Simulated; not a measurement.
# F2Ga2H4O2: single points with varied inputs, part 2 of 2

Gaussian basis; the settings change from run to run. The steps go on from the part before.

### 6 B97/def2-TZVPP

Set apart from the defaults: relativity set to none.

in.yaml reads:

```yaml
crystal:
  periodic: [false, false, false]
  atoms:
    - {symbol: F, position_ang: [0.353584, -0.912295, -2.291575]}
    - {symbol: Ga, position_ang: [1.129116, -0.584023, -0.743419]}
    - {symbol: O, position_ang: [-0.162614, -1.162974, 0.589399]}
    - {symbol: Ga, position_ang: [-0.797417, 0.608530, 1.078179]}
    - {symbol: F, position_ang: [-2.355893, 0.765063, 0.270312]}
    - {symbol: O, position_ang: [0.504847, 1.188326, -0.244053]}
    - {symbol: H, position_ang: [2.607736, -0.896796, -0.440926]}
    - {symbol: H, position_ang: [-0.853886, -1.727198, 0.227669]}
    - {symbol: H, position_ang: [-0.536253, 1.049406, 2.531817]}
    - {symbol: H, position_ang: [0.110780, 1.671950, -0.977414]}
basis:
  gaussian: {orbitals: def2-TZVPP}
hamiltonian: {xc: {name: B97}, pseudopotentials: {relativity: none}}
output: {forces: true}
```

Launch:

```sh
dft run in.yaml --threads 4 --pin off --events-out ev --progress --plain --max-ram 11315MiB
```

Log (excerpt; [...] marks lines left out):

```text
Functional definition: B97
  name "B97"
  cite "Becke, J. Chem. Phys. 107, 8554 (1997) doi:10.1063/1.475007"
[...]
      + integral(e_c_pw_opposite_spin*poly(b97_u_opposite, cos0, cos1, cos2))
1656 factors; their error is unknown
[...]
mean field -114350.63961612 eV, -4202.3084962451 hartree, gradient 3.5e-5 eV, S^2 0.000000; 0 other end points of the search recorded, 0 dependent functions left out
[...]
reference -114350.63964580 eV, -4202.3084973356 hartree; 50, 50 occupied and 226, 226 virtual orbitals, 1656 factors
Total energy: -114350.63964580 eV, -4202.3084973356 hartree
Atom 0 at     0.353584    -0.912295    -2.291575 Å, force    -0.114671    -0.069377    -0.287168 eV/Å
Atom 1 at     1.129116    -0.584023    -0.743419 Å, force     0.328008    -0.087739     0.013687 eV/Å
Atom 2 at    -0.162614    -1.162974     0.589399 Å, force    -0.083107    -0.274688     0.091943 eV/Å
Atom 3 at    -0.797417     0.608530     1.078179 Å, force     0.003652     0.113224     0.320353 eV/Å
Atom 4 at    -2.355893     0.765063     0.270312 Å, force    -0.290162     0.039187    -0.121226 eV/Å
Atom 5 at     0.504847     1.188326    -0.244053 Å, force     0.073406     0.271990    -0.100407 eV/Å
Atom 6 at     2.607736    -0.896796    -0.440926 Å, force     0.040903    -0.007687     0.010768 eV/Å
Atom 7 at    -0.853886    -1.727198     0.227669 Å, force     0.011642    -0.015663     0.022570 eV/Å
Atom 8 at    -0.536253     1.049406     2.531817 Å, force     0.009729     0.011570     0.040267 eV/Å
Atom 9 at     0.110780     1.671950    -0.977414 Å, force     0.020600     0.019182     0.009213 eV/Å
Dipole moment:     0.286689     0.020766     0.289611 e Å
```

It took 7.5 s on 4 threads of Intel Xeon 6975P-C, shared host; peak memory 1.2 GiB.

Largest force 0.340 eV/Å, dipole 1.96 D.

### 7 BHLYP/def2-TZVP

Options: atoms shaken by 0.08 Å, D4 dispersion.

in.yaml reads:

```yaml
crystal:
  periodic: [false, false, false]
  atoms:
    - {symbol: F, position_ang: [0.440160, -0.976447, -2.229314]}
    - {symbol: Ga, position_ang: [1.015686, -0.529234, -0.778103]}
    - {symbol: O, position_ang: [-0.087940, -1.209145, 0.613219]}
    - {symbol: Ga, position_ang: [-0.923623, 0.511895, 1.008375]}
    - {symbol: F, position_ang: [-2.507439, 0.874145, 0.179128]}
    - {symbol: O, position_ang: [0.462211, 1.175959, -0.325683]}
    - {symbol: H, position_ang: [2.568318, -0.924007, -0.495474]}
    - {symbol: H, position_ang: [-0.826636, -1.804005, 0.157244]}
    - {symbol: H, position_ang: [-0.501981, 0.954867, 2.460032]}
    - {symbol: H, position_ang: [0.074347, 1.714187, -1.057782]}
basis:
  gaussian: {orbitals: def2-TZVP}
hamiltonian: {xc: {name: BHLYP}, dispersion: d4}
output: {forces: true}
```

Launched as before.

Log (excerpt; [...] marks lines left out):

```text
Functional definition: BHLYP
  name "BHLYP"
  cite "Becke, J. Chem. Phys. 98, 1372 (1993) doi:10.1063/1.464304"
  cite "Becke, Phys. Rev. A 38, 3098 (1988) doi:10.1103/PhysRevA.38.3098"
  cite "Lee, Yang & Parr, Phys. Rev. B 37, 785 (1988) doi:10.1103/PhysRevB.37.785"
[...]
1786 factors; their error is unknown
[...]
mean field -114352.80396228 eV, -4202.3880344993 hartree, gradient 4.0e-5 eV, S^2 0.000000; 0 other end points of the search recorded, 0 dependent functions left out
[...]
reference -114352.80414813 eV, -4202.3880413293 hartree; 50, 50 occupied and 194, 194 virtual orbitals, 1786 factors
Total energy: -114353.16656461 eV, -4202.4013598891 hartree
Atom 0 at     0.440160    -0.976447    -2.229314 Å, force    -2.151905    -1.254122    -4.344373 eV/Å
Atom 1 at     1.015686    -0.529234    -0.778103 Å, force     4.648061     0.034030     3.605771 eV/Å
Atom 2 at    -0.087940    -1.209145     0.613219 Å, force    -4.051318    -1.701656    -1.675752 eV/Å
Atom 3 at    -0.923623     0.511895     1.008375 Å, force    -0.146900     0.998505    -0.105256 eV/Å
Atom 4 at    -2.507439     0.874145     0.179128 Å, force     1.606692    -0.634675     0.736576 eV/Å
Atom 5 at     0.462211     1.175959    -0.325683 Å, force    -1.889523     1.325909    -0.616567 eV/Å
Atom 6 at     2.568318    -0.924007    -0.495474 Å, force    -0.960388     0.399860    -0.072259 eV/Å
Atom 7 at    -0.826636    -1.804005     0.157244 Å, force     2.684213     1.793406     1.720342 eV/Å
Atom 8 at    -0.501981     0.954867     2.460032 Å, force    -0.420197    -0.124338    -0.492652 eV/Å
Atom 9 at     0.074347     1.714187    -1.057782 Å, force     0.681264    -0.836918     1.244171 eV/Å
Dipole moment:    -0.031952     0.023379     0.240066 e Å
```

Wall time 4.1 s (4 threads of Intel Xeon 6975P-C, shared host); peak memory 1 GiB.

Largest force 5.883 eV/Å, dipole 1.17 D.

### 8 B3LYP5/def2-mTZVPP

Set apart from the defaults: unrestricted orbitals.

in.yaml reads:

```yaml
crystal:
  periodic: [false, false, false]
  atoms:
    - {symbol: F, position_ang: [0.353584, -0.912295, -2.291575]}
    - {symbol: Ga, position_ang: [1.129116, -0.584023, -0.743419]}
    - {symbol: O, position_ang: [-0.162614, -1.162974, 0.589399]}
    - {symbol: Ga, position_ang: [-0.797417, 0.608530, 1.078179]}
    - {symbol: F, position_ang: [-2.355893, 0.765063, 0.270312]}
    - {symbol: O, position_ang: [0.504847, 1.188326, -0.244053]}
    - {symbol: H, position_ang: [2.607736, -0.896796, -0.440926]}
    - {symbol: H, position_ang: [-0.853886, -1.727198, 0.227669]}
    - {symbol: H, position_ang: [-0.536253, 1.049406, 2.531817]}
    - {symbol: H, position_ang: [0.110780, 1.671950, -0.977414]}
basis:
  gaussian: {orbitals: def2-mTZVPP}
magnetization: {spin_polarized: true, initial_magnetization: 0}
hamiltonian: {xc: {name: B3LYP5}}
output: {forces: true}
```

The command is unchanged.

Log (excerpt; [...] marks lines left out):

```text
Functional definition: B3LYP5
  name "B3LYP5"
  cite "Stephens, Devlin, Chabalowski & Frisch, J. Phys. Chem. 98, 11623 (1994) doi:10.1021/j100096a001"
  cite "Becke, Phys. Rev. A 38, 3098 (1988) doi:10.1103/PhysRevA.38.3098"
  cite "Lee, Yang & Parr, Phys. Rev. B 37, 785 (1988) doi:10.1103/PhysRevB.37.785"
  cite "Vosko, Wilk & Nusair, Can. J. Phys. 58, 1200 (1980) doi:10.1139/p80-159"
[...]
1706 factors; integrals over basis functions are off by at most 1.4e-3 eV
[...]
mean field -114350.87561340 eV, -4202.3171689851 hartree, gradient 7.9e-5 eV, S^2 0.000000; 0 other end points of the search recorded, 0 dependent functions left out
[...]
reference -114350.87588124 eV, -4202.3171788280 hartree; 50, 50 occupied and 138, 138 virtual orbitals, 1706 factors
Total energy: -114350.87588124 eV, -4202.3171788280 hartree
Atom 0 at     0.353584    -0.912295    -2.291575 Å, force    -0.160609    -0.083320    -0.363359 eV/Å
Atom 1 at     1.129116    -0.584023    -0.743419 Å, force     0.463356    -0.107843     0.065464 eV/Å
Atom 2 at    -0.162614    -1.162974     0.589399 Å, force     0.059887    -0.180769     0.181688 eV/Å
Atom 3 at    -0.797417     0.608530     1.078179 Å, force     0.052196     0.146852     0.454207 eV/Å
Atom 4 at    -2.355893     0.765063     0.270312 Å, force    -0.366604     0.044136    -0.168575 eV/Å
Atom 5 at     0.504847     1.188326    -0.244053 Å, force     0.168152     0.195740     0.049717 eV/Å
Atom 6 at     2.607736    -0.896796    -0.440926 Å, force     0.005482    -0.000674     0.002165 eV/Å
Atom 7 at    -0.853886    -1.727198     0.227669 Å, force    -0.149620    -0.142135    -0.065190 eV/Å
Atom 8 at    -0.536253     1.049406     2.531817 Å, force     0.002086     0.001388     0.005400 eV/Å
Atom 9 at     0.110780     1.671950    -0.977414 Å, force    -0.074327     0.126625    -0.161517 eV/Å
Dipole moment:     0.309969     0.022478     0.313111 e Å
```

Run time: 6 s. Hardware: 4 threads of Intel Xeon 6975P-C, shared host; peak memory 0.86 GiB.

Largest force 0.480 eV/Å, dipole 2.12 D, ⟨S²⟩ 0.000.

### 9 BCCD(T)/STO-3G

Set apart from the defaults: charge +1, multiplicity 2.

Edit in.yaml of step 8 so:

```diff
@@ -14,5 +14,6 @@
 basis:
-  gaussian: {orbitals: def2-mTZVPP}
-magnetization: {spin_polarized: true, initial_magnetization: 0}
-hamiltonian: {xc: {name: B3LYP5}}
-output: {forces: true}
+  gaussian: {orbitals: STO-3G}
+total_charge: 1
+magnetization: {spin_polarized: true, initial_magnetization: 1}
+hamiltonian: {xc: {name: HF}}
+correlation: {method: bccd_t}
```

Same command.

Log (excerpt; [...] marks lines left out):

```text
Functional definition: HF
  name "HF"
  cite "Fock, Z. Phys. 61, 126 (1930) doi:10.1007/BF01340294"
  parent pbe
[...]
724 factors; integrals over basis functions are off by at most 6.1e-5 eV
[...]
mean field -112869.88895108 eV, -4147.8919129938 hartree, gradient 1.4e-6 eV, S^2 0.751027; 20 other end points of the search recorded, 0 dependent functions left out
determinant -112869.88895108 eV, -4147.8919129938 hartree, with singles and doubles -112876.82886017 eV, -4148.1469499488 hartree
determinant -112869.86605201 eV, -4147.8910714683 hartree, with singles and doubles -112876.83097400 eV, -4148.1470276304 hartree
determinant -112868.59981404 eV, -4147.8445380813 hartree, with singles and doubles -112875.62887211 eV, -4148.1028512008 hartree
determinant -112868.51658389 eV, -4147.8414794295 hartree, with singles and doubles -112875.55518768 eV, -4148.1001433479 hartree
determinant -112868.47191398 eV, -4147.8398378407 hartree, with singles and doubles -112875.50496186 eV, -4148.0982975830 hartree
determinant -112868.28601769 eV, -4147.8330062780 hartree, with singles and doubles -112876.23790203 eV, -4148.1252326376 hartree
determinant -112869.88895108 eV, -4147.8919129938 hartree, with no singles and doubles
determinant -112869.86605201 eV, -4147.8910714683 hartree, with singles and doubles -112876.84158619 eV, -4148.1474176212 hartree
[...]
22 core orbitals not correlated: weight in the atoms' cores, before any rotation towards them, 0.999 or more for the frozen orbitals, at most 0.000 for the correlated occupied ones
reference -112869.86605201 eV, -4147.8910714684 hartree; 28, 27 occupied and 10, 11 virtual orbitals, 724 factors
second order -5.80260200 eV of doubles, -0.00000000 eV of singles
cycle   1  -6.82738960 eV  change    1.5e-1 eV  update   2.5e-2
[...]
cycle  14  -6.83887310 eV  change    1.7e-5 eV  update   4.6e-5
perturbative correction -0.67585500 eV, -0.0248372132 hartree
Total energy: -112877.38078011 eV, -4148.1672326324 hartree
```

Wall time 59 s (4 threads of Intel Xeon 6975P-C, shared host).

⟨S²⟩ 0.751.

### 10 B97M-V/cc-pVTZ

Set apart from the defaults: unrestricted orbitals, a grid of angular degree 47.

Edit in.yaml of step 9 so:

```diff
@@ -14,6 +14,4 @@
 basis:
-  gaussian: {orbitals: STO-3G}
-total_charge: 1
-magnetization: {spin_polarized: true, initial_magnetization: 1}
-hamiltonian: {xc: {name: HF}}
-correlation: {method: bccd_t}
+  gaussian: {orbitals: cc-pVTZ, final_grid: {core_spheres: 20, valence_spheres: 16, degree: 47}}
+magnetization: {spin_polarized: true, initial_magnetization: 0}
+hamiltonian: {xc: {name: B97M-V}}
```

Launched as before.

Log (excerpt; [...] marks lines left out):

```text
Functional definition: B97M-V
  name "B97M-V"
  cite "Mardirossian & Head-Gordon, J. Chem. Phys. 142, 074111 (2015) doi:10.1063/1.4907719"
  cite "Becke, J. Chem. Phys. 107, 8554 (1997) doi:10.1063/1.475007"
  cite "Vydrov & Van Voorhis, J. Chem. Phys. 133, 244103 (2010) doi:10.1063/1.3521275"
  # Of w^i u^j: cxij and so on, Table III.
[...]
  gx(w, u) = cx00 + cx01*u + cx02*u^2 + (cx10 + cx11*u)*w
  gss(w, u) = css00 + css02*u^2 + css10*w + (css32*w^3 + css42*w^4)*u^2
  gos(w, u) = cos00 + cos01*u + cos03*u^3 + cos10*w + cos32*w^3*u^2
[...]
      + integral(e_c_pw_mod_opposite_spin*gos(b97_w_opposite, b97_u_opposite)) + vv10(b, c)
1592 factors; their error is unknown
[...]
mean field -114337.34100581 eV, -4201.8197813302 hartree, gradient 1.0e-5 eV, S^2 0.000000; 0 other end points of the search recorded, 0 dependent functions left out
reference -114337.34108926 eV, -4201.8197843970 hartree; 50, 50 occupied and 212, 212 virtual orbitals, 1592 factors
Total energy: -114337.34108926 eV, -4201.8197843970 hartree
```

Wall time 8 s (4 threads of Intel Xeon 6975P-C, shared host); peak memory 0.65 GiB.

⟨S²⟩ 0.000.

### 11 The runs in one table

```csv
level,charge,multiplicity,geometry,functions,energy (eV),time
B2PLYP/aug-pcseg-2,0,1,relaxed,394,-114334.521,48 s
LC-wPBE/cc-pVTZ-DK,-1,2,shaken,262,-115382.936,23 s
HSE06/aug-cc-pVDZ,0,1,relaxed,200,-114330.755,6 s
RPBE/ANO-RCC-VTZP,0,1,shaken,262,-115398.656,6.5 s
B97/def2-TZVPP,0,1,relaxed,276,-114350.640,7.5 s
BHLYP/def2-TZVP,0,1,shaken,244,-114353.167,4.1 s
B3LYP5/def2-mTZVPP,0,1,relaxed,188,-114350.876,6 s
BCCD(T)/STO-3G,1,2,relaxed,60,-112877.381,59 s
B97M-V/cc-pVTZ,0,1,relaxed,262,-114337.341,8 s
```

### 12 Outcome

The summary covers parts 1 to 2.

```
                                         quantity                   value
                                             runs                       9
                                         quickest  BHLYP/def2-TZVP, 4.1 s
                                          slowest    BCCD(T)/STO-3G, 59 s
spread of total energies, same state and geometry                 20.1 eV
                  dipole, same state and geometry          1.96 to 2.19 D
```

In words: BCCD(T)/STO-3G took 14 times as long as BHLYP/def2-TZVP. The jobs differ in tasks and options as well as level. The totals spread over 20 eV; they can't be compared across methods or bases. At the PBE0-D4/def2-TZVP geometry and in the same state, runs without warnings or point charges leave forces up to 0.48 eV/Å (B3LYP5/def2-mTZVPP), against 5.9 eV/Å where the atoms were moved. At that geometry and state the dipole changes by 12 % between the lowest and highest value.
